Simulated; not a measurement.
NbZn3, 4 atoms in the cell. The typed cell holds 4 atoms: a = 3.934 Å, b = 3.934 Å, c = 3.934 Å, α = 90.00°, β = 90.00°, γ = 90.00°.  The cell isn't the ideal one: atoms moved at random, drawn with an rms of 0.05 Å.

| Item | Value |
| --- | --- |
| Program | unnamed code |
| Task | single point |
| Functional | PBE |
| Potentials or basis | built-in PAW |
| Cutoff | 420 eV (not typed: the program's choice for these potentials) |
| k mesh | 7 × 7 × 7 |
| Occupations | fermi-dirac, width 0.05 eV |
| Spin | no spin polarisation |

Potentials or basis: built-in PAW.

The run is started by

```bash
$ dft run input.yaml --threads 2 --pin off --max-ram 5120MiB --backend cpu --events-out ev --progress --plain --runs-dir out
```

Hardware: 2 threads of AMD EPYC 9R45 96-Core Processor (Zen 5), on a shared host.

Problem. Estimate the wall time of this run.

Solution. It took 4 s on 2 threads of AMD EPYC 9R45 96-Core Processor (Zen 5) (shared host), peak memory 0.64 GiB. Counts: scf iterations 7, plane waves 1213, k points 172, bands 30.
